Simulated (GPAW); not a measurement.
Input of a GPAW 26.7.0 run:

run.py

```python
from ase import Atoms
from ase.dft.bandgap import bandgap
from ase.io import write
from gpaw import GPAW, PW

atoms = Atoms(['Te', 'Te', 'Sn', 'Sn', 'Sn', 'Se'],
              cell=[[4.4283485555, 0.0, 0.0],
                    [-2.2141742777, 3.8350623458, 0.0],
                    [0.0, 0.0, 10.7926003]],
              scaled_positions=[[0.6666666667, 0.3333333333, 0.3258086],
                                [0.3333333333, 0.6666666667, 0.6741914],
                                [0.6666666667, 0.3333333333, 0.84825191],
                                [0.3333333333, 0.6666666667, 0.15174809],
                                [0.0, 0.0, 0.5],
                                [0.0, 0.0, 0.0]],
              pbc=True)

calc = GPAW(mode=PW(600),
            xc='TB09',
            kpts={'size': (6, 6, 2), 'gamma': True},
            occupations={'name': 'fermi-dirac', 'width': 0.05},
            nbands=48,
            convergence={'density': 1e-05, 'energy': 1e-05},
            eigensolver='cg',
            maxiter=150,
            txt='gpaw.txt')
atoms.calc = calc
energy = atoms.get_potential_energy()
calc.write('gs.gpw')
write('result.traj', atoms)
print('Fermi level:', round(calc.get_fermi_level(), 4), 'eV')
print(f'Gap: {bandgap(calc)[0]:.4f} eV, direct: {bandgap(calc, direct=True)[0]:.4f} eV')
```

Potentials or basis: GPAW PAW data sets for LDA (gpaw-data 1.2.1), pw.

Run with:

```console
$ OMP_NUM_THREADS=1 python run.py
```

(1) Estimate the band gap on the k mesh.

Results:

(1) 0.06 eV, direct.

Caveat: a model potential gives levels but no total energy; spin-orbit coupling is left out, which moves the levels of the heavy elements.

Timing: the TB-mBJ single point behind this (6 atoms in its input) took 6.3 min of wall time on one thread of Arm Neoverse V1. The host was shared with other jobs.
